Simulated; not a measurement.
# Ionising molybdenum step by step, Mo¹²⁺ to Mo¹⁹⁺

Wanted: the ionisation ladder of molybdenum and its errors against NIST. Each value is a difference of total energies (Δ-SCF).

Program: a radial shooting solver on a logarithmic mesh, Libxc functionals. Level of theory: scalar-relativistic Kohn-Sham, r2SCAN, spin-polarised, spherical densities, finite nucleus; open shells are filled with parallel spins first. These are calculated values, not measurements, unless marked.

**Experimental background.**

NIST Atomic Spectra Database reports: ionisation energy of Mo¹³⁺ 302.6 ± 0.04 eV.

The runs below are set against these values where they give the same quantity.

### Step 1. The atom as given

```
element             : molybdenum (Z = 42)
charges             : 12 to 19
first configuration : [Ar] 3d10 4s2
last configuration  : [Ar] 3d5
```

Outer shells as boxes (Hund's rule):

Mo¹²⁺
```
[Ar] core
3d [↑↓][↑↓][↑↓][↑↓][↑↓]
4s [↑↓]
```

Mo¹⁹⁺
```
[Ar] core
3d [↑ ][↑ ][↑ ][↑ ][↑ ]
```

In the logs a row gives level, spin channel, occupation and eigenvalue; Etot, Ekin, Encl (electron-nucleus), Eh (Hartree) and Exc are energies, all in hartree; err is the last residual, it the number of iterations.

### Step 2. Mo¹²⁺, [Ar] 3d10 4s2

Settings of this run:

```text
Z 42
configuration [Ar] 3d10 4s2
relativity scalar-relativistic
functional r2scan,r2scan
spin polarised
nucleus finite rms 4.4091 fm
c 137.035999084
```

Log:

```text
1s      1   1.0000        -739.31621098
2s      1   1.0000        -112.62053015
2p      1   3.0000        -101.57226748
3s      1   1.0000         -26.56104775
3p      1   3.0000         -22.89094217
3d      1   5.0000         -16.95621573
4s      1   1.0000          -9.92255140
1s      2   1.0000        -739.31621098
2s      2   1.0000        -112.62053015
2p      2   3.0000        -101.57226748
3s      2   1.0000         -26.56104775
3p      2   3.0000         -22.89094217
3d      2   5.0000         -16.95621573
4s      2   1.0000          -9.92255140
Etot -4002.476633641764
Ekin 4128.62648578775
Encl -9369.249133137857
Eh 1354.3546880809893
Exc -116.20867437264634
err 1.8440351245484627e-06
it 12
```

The top filled level is 4s, -270.01 eV.

From the orbitals of this run (lengths in bohr):

| level | occupation | energy (eV) | <r> | outermost maximum (interpolated) | 90 % within | nodes |
| --- | --- | --- | --- | --- | --- | --- |
| 1s | 2 | -20118 | 0.03517 | 0.0229 | 0.0630 | 0 |
| 2s | 2 | -3064.6 | 0.1535 | 0.129 | 0.237 | 1 |
| 2p | 6 | -2763.9 | 0.1338 | 0.104 | 0.218 | 0 |
| 3s | 2 | -722.76 | 0.4251 | 0.382 | 0.627 | 2 |
| 3p | 6 | -622.89 | 0.4259 | 0.375 | 0.642 | 1 |
| 3d | 10 | -461.40 | 0.4074 | 0.321 | 0.647 | 0 |
| 4s | 2 | -270.01 | 0.9770 | 0.925 | 1.39 | 3 |

Radial density 4πr²ρ:

| r (bohr) | 4πr²ρ (e/bohr) |
| --- | --- |
| 0.00136 | 1.452 |
| 0.00197 | 2.781 |
| 0.00287 | 5.276 |
| 0.00417 | 9.669 |
| 0.00603 | 16.67 |
| 0.00878 | 27.07 |
| 0.0128 | 39.66 |
| 0.0186 | 50.25 |
| 0.0269 | 52.83 |
| 0.0392 | 47.10 |
| 0.0571 | 45.64 |
| 0.0825 | 58.33 |
| 0.120 | 64.62 |
| 0.175 | 46.85 |
| 0.255 | 42.31 |
| 0.368 | 48.49 |
| 0.536 | 26.38 |
| 0.781 | 7.295 |
| 1.13 | 2.492 |
| 1.64 | 0.2976 |

### Step 3. Mo¹³⁺, [Ar] 3d10 4s1

Settings, as their differences from step 2:

```diff
@@ -1,3 +1,3 @@
 Z 42
-configuration [Ar] 3d10 4s2
+configuration [Ar] 3d10 4s1
 relativity scalar-relativistic
```

Log:

```text
1s      1   1.0000        -740.50615942
2s      1   1.0000        -113.75533268
2p      1   3.0000        -102.71305532
3s      1   1.0000         -27.63985494
3p      1   3.0000         -23.96954477
3d      1   5.0000         -18.03711710
4s      1   1.0000         -10.81407350
1s      2   1.0000        -740.49526204
2s      2   1.0000        -113.74948556
2p      2   3.0000        -102.70566612
3s      2   1.0000         -27.62434306
3p      2   3.0000         -23.95136945
3d      2   5.0000         -18.01503238
4s      2   0.0000         -10.54346266
Etot -3992.2245484053005
Ekin 4118.187681261512
Encl -9317.096086723122
Eh 1322.1193910039833
Exc -115.43553394767346
err 1.4192669224193895e-06
it 12
```

Ionisation energy of Mo¹²⁺: 278.97 eV. 4s up is the highest filled level (-294.27 eV).

### Step 4. Mo¹⁴⁺, [Ar] 3d10

Settings, as their differences from step 3:

```diff
@@ -1,3 +1,3 @@
 Z 42
-configuration [Ar] 3d10 4s1
+configuration [Ar] 3d10 4s0 4p0
 relativity scalar-relativistic
```

Log:

```text
1s      1   1.0000        -741.72165457
2s      1   1.0000        -114.91618451
2p      1   3.0000        -103.87881793
3s      1   1.0000         -28.72943859
3p      1   3.0000         -25.05619046
3d      1   5.0000         -19.12254585
4s      1   0.0000         -11.43971438
4p      1   0.0000         -10.23676417
1s      2   1.0000        -741.72165457
2s      2   1.0000        -114.91618451
2p      2   3.0000        -103.87881793
3s      2   1.0000         -28.72943859
3p      2   3.0000         -25.05619046
3d      2   5.0000         -19.12254585
4s      2   0.0000         -11.43971438
4p      2   0.0000         -10.23676417
Etot -3981.0755844331343
Ekin 4106.820367041367
Encl -9263.205402436837
Eh 1289.953487242524
Exc -114.64403628018769
err 1.2849489751878586e-06
it 12
```

Removing an electron from Mo¹³⁺ costs 303.38 eV. The top filled level is 3d, -520.35 eV.

### Step 5. Mo¹⁵⁺, [Ar] 3d9

Settings, as their differences from step 4:

```diff
@@ -1,3 +1,3 @@
 Z 42
-configuration [Ar] 3d10 4s0 4p0
+configuration [Ar] 3d9
 relativity scalar-relativistic
```

Log:

```text
1s      1   1.0000        -744.00125848
2s      1   1.0000        -117.24813015
2p      1   3.0000        -106.20990097
3s      1   1.0000         -30.64431176
3p      1   3.0000         -26.97146158
3d      1   5.0000         -21.09513838
1s      2   1.0000        -744.00133122
2s      2   1.0000        -117.16112610
2p      2   3.0000        -106.14584073
3s      2   1.0000         -30.54463724
3p      2   3.0000         -26.86752814
3d      2   4.0000         -20.97278462
Etot -3961.0369358063394
Ekin 4086.9066798206486
Encl -9168.624522244814
Eh 1232.9958588261657
Exc -112.31495220833956
err 7.544601238047372e-07
it 12
```

Ionisation energy of Mo¹⁴⁺: 545.28 eV. 3d down is the highest filled level (-570.70 eV).

### Step 6. Mo¹⁶⁺, [Ar] 3d8

Settings, as their differences from step 5:

```diff
@@ -1,3 +1,3 @@
 Z 42
-configuration [Ar] 3d9
+configuration [Ar] 3d8
 relativity scalar-relativistic
```

Log:

```text
1s      1   1.0000        -746.36843114
2s      1   1.0000        -119.66580183
2p      1   3.0000        -108.62794249
3s      1   1.0000         -32.60847806
3p      1   3.0000         -28.93869204
3d      1   5.0000         -23.13123381
1s      2   1.0000        -746.36855459
2s      2   1.0000        -119.48322848
2p      2   3.0000        -108.49335928
3s      2   1.0000         -32.39955332
3p      2   3.0000         -28.72024333
3d      2   3.0000         -22.87193927
Etot -3939.123716878201
Ekin 4065.1206570746226
Encl -9070.431075122338
Eh 1176.1913984083294
Exc -110.00469723881432
err 8.873595433124338e-07
it 12
```

Ionisation energy of Mo¹⁵⁺: 596.29 eV. 3d down is the highest filled level (-622.38 eV).

### Step 7. Mo¹⁷⁺, [Ar] 3d7

Settings, as their differences from step 6:

```diff
@@ -1,3 +1,3 @@
 Z 42
-configuration [Ar] 3d8
+configuration [Ar] 3d7 4s0 4p0
 relativity scalar-relativistic
```

Log:

```text
1s      1   1.0000        -748.82215107
2s      1   1.0000        -122.16767283
2p      1   3.0000        -111.13154093
3s      1   1.0000         -34.62059840
3p      1   3.0000         -30.95669784
3d      1   5.0000         -25.22973524
4s      1   0.0000         -14.93635757
4p      1   0.0000         -13.64140863
1s      2   1.0000        -748.82230174
2s      2   1.0000        -121.88023486
2p      2   3.0000        -110.91925873
3s      2   1.0000         -34.29085232
3p      2   3.0000         -30.61110450
3d      2   2.0000         -24.81649101
4s      2   0.0000         -14.80209125
4p      2   0.0000         -13.51147276
Etot -3915.2887319368647
Ekin 4041.4146938958297
Encl -8968.66632312729
Eh 1119.6962486088782
Exc -107.73335131428186
err 9.284068693116227e-07
it 12
```

Ionisation energy of Mo¹⁶⁺: 648.58 eV. Highest occupied level: 3d down at -675.29 eV.

### Step 8. Mo¹⁸⁺, [Ar] 3d6

Settings, as their differences from step 7:

```diff
@@ -1,3 +1,3 @@
 Z 42
-configuration [Ar] 3d7 4s0 4p0
+configuration [Ar] 3d6
 relativity scalar-relativistic
```

Log:

```text
1s      1   1.0000        -751.36146580
2s      1   1.0000        -124.75237096
2p      1   3.0000        -113.71943525
3s      1   1.0000         -36.67950935
3p      1   3.0000         -33.02444947
3d      1   5.0000         -27.38968187
1s      2   1.0000        -751.36163148
2s      2   1.0000        -124.34864256
2p      2   3.0000        -113.42071902
3s      2   1.0000         -36.21461619
3p      2   3.0000         -32.53611401
3d      2   1.0000         -26.80145162
Etot -3889.488896241261
Ekin 4015.7455232472244
Encl -8863.369964316153
Eh 1063.6596717141488
Exc -105.5241268864809
err 9.423209931341365e-07
it 12
```

Ionisation energy of Mo¹⁷⁺: 702.05 eV. Highest occupied level: 3d down at -729.30 eV.

### Step 9. Mo¹⁹⁺, [Ar] 3d5

Settings, as their differences from step 8:

```diff
@@ -1,3 +1,3 @@
 Z 42
-configuration [Ar] 3d6
+configuration [Ar] 3d5
 relativity scalar-relativistic
```

Log:

```text
1s      1   1.0000        -753.98537728
2s      1   1.0000        -127.41852462
2p      1   3.0000        -116.39034707
3s      1   1.0000         -38.78416282
3p      1   3.0000         -35.14101121
3d      1   5.0000         -29.61017736
1s      2   1.0000        -753.98554944
2s      2   1.0000        -126.88033625
2p      2   3.0000        -115.99231825
3s      2   1.0000         -38.16541826
3p      2   3.0000         -34.48938758
3d      2   0.0000         -28.81821923
Etot -3861.6877699353204
Ekin 3988.076883088487
Encl -8754.585135921672
Eh 1008.2268091023127
Exc -103.40632620444774
err 9.692958593703496e-07
it 12
```

Removing an electron from Mo¹⁸⁺ costs 756.51 eV. Highest occupied level: 3d up at -805.73 eV.

### Step 10. What came out

| species | configuration | Δ-SCF (eV) | −ε(HOMO) (eV) | NIST (eV) | error (%) |
| --- | --- | --- | --- | --- | --- |
| Mo¹²⁺ | [Ar] 3d10 4s2 | 278.97 | 270.01 | 279.1 (semi-emp.) | -0.0 |
| Mo¹³⁺ | [Ar] 3d10 4s1 | 303.38 | 294.27 | 302.60 (exp.) | +0.3 |
| Mo¹⁴⁺ | [Ar] 3d10 | 545.28 | 520.35 | 544.0 (semi-emp.) | +0.2 |
| Mo¹⁵⁺ | [Ar] 3d9 | 596.29 | 570.70 | 591 (theory) | +0.9 |
| Mo¹⁶⁺ | [Ar] 3d8 | 648.58 | 622.38 | 646 (theory) | +0.4 |
| Mo¹⁷⁺ | [Ar] 3d7 | 702.05 | 675.29 | 702 (theory) | +0.0 |
| Mo¹⁸⁺ | [Ar] 3d6 | 756.51 | 729.30 | 758 (theory) | -0.2 |

What this shows: Reference values: NIST Atomic Spectra Database (exp. measured, semi-emp. semi-empirical, theory a theoretical value adopted there). The steepest step, after dividing by the final charge, comes at Mo¹⁴⁺ in [Ar] 3d10, where the value goes from 303.38 to 545.28 eV. There the highest level belongs to another shell. Against the measured or semi-empirical entries the Δ-SCF values err by +0.1 % on average (signed), at worst +0.3 % (Mo¹³⁺). Minus the highest eigenvalue gives 95 to 97 % of the Δ-SCF value along the ladder. Open shells are spherical and high-spin; term and fine-structure splittings are not resolved.

Time and hardware: 8 timed runs behind this took 0.16 to 5.3 s of wall time each (median 0.17 s), on one thread (processor not recorded).
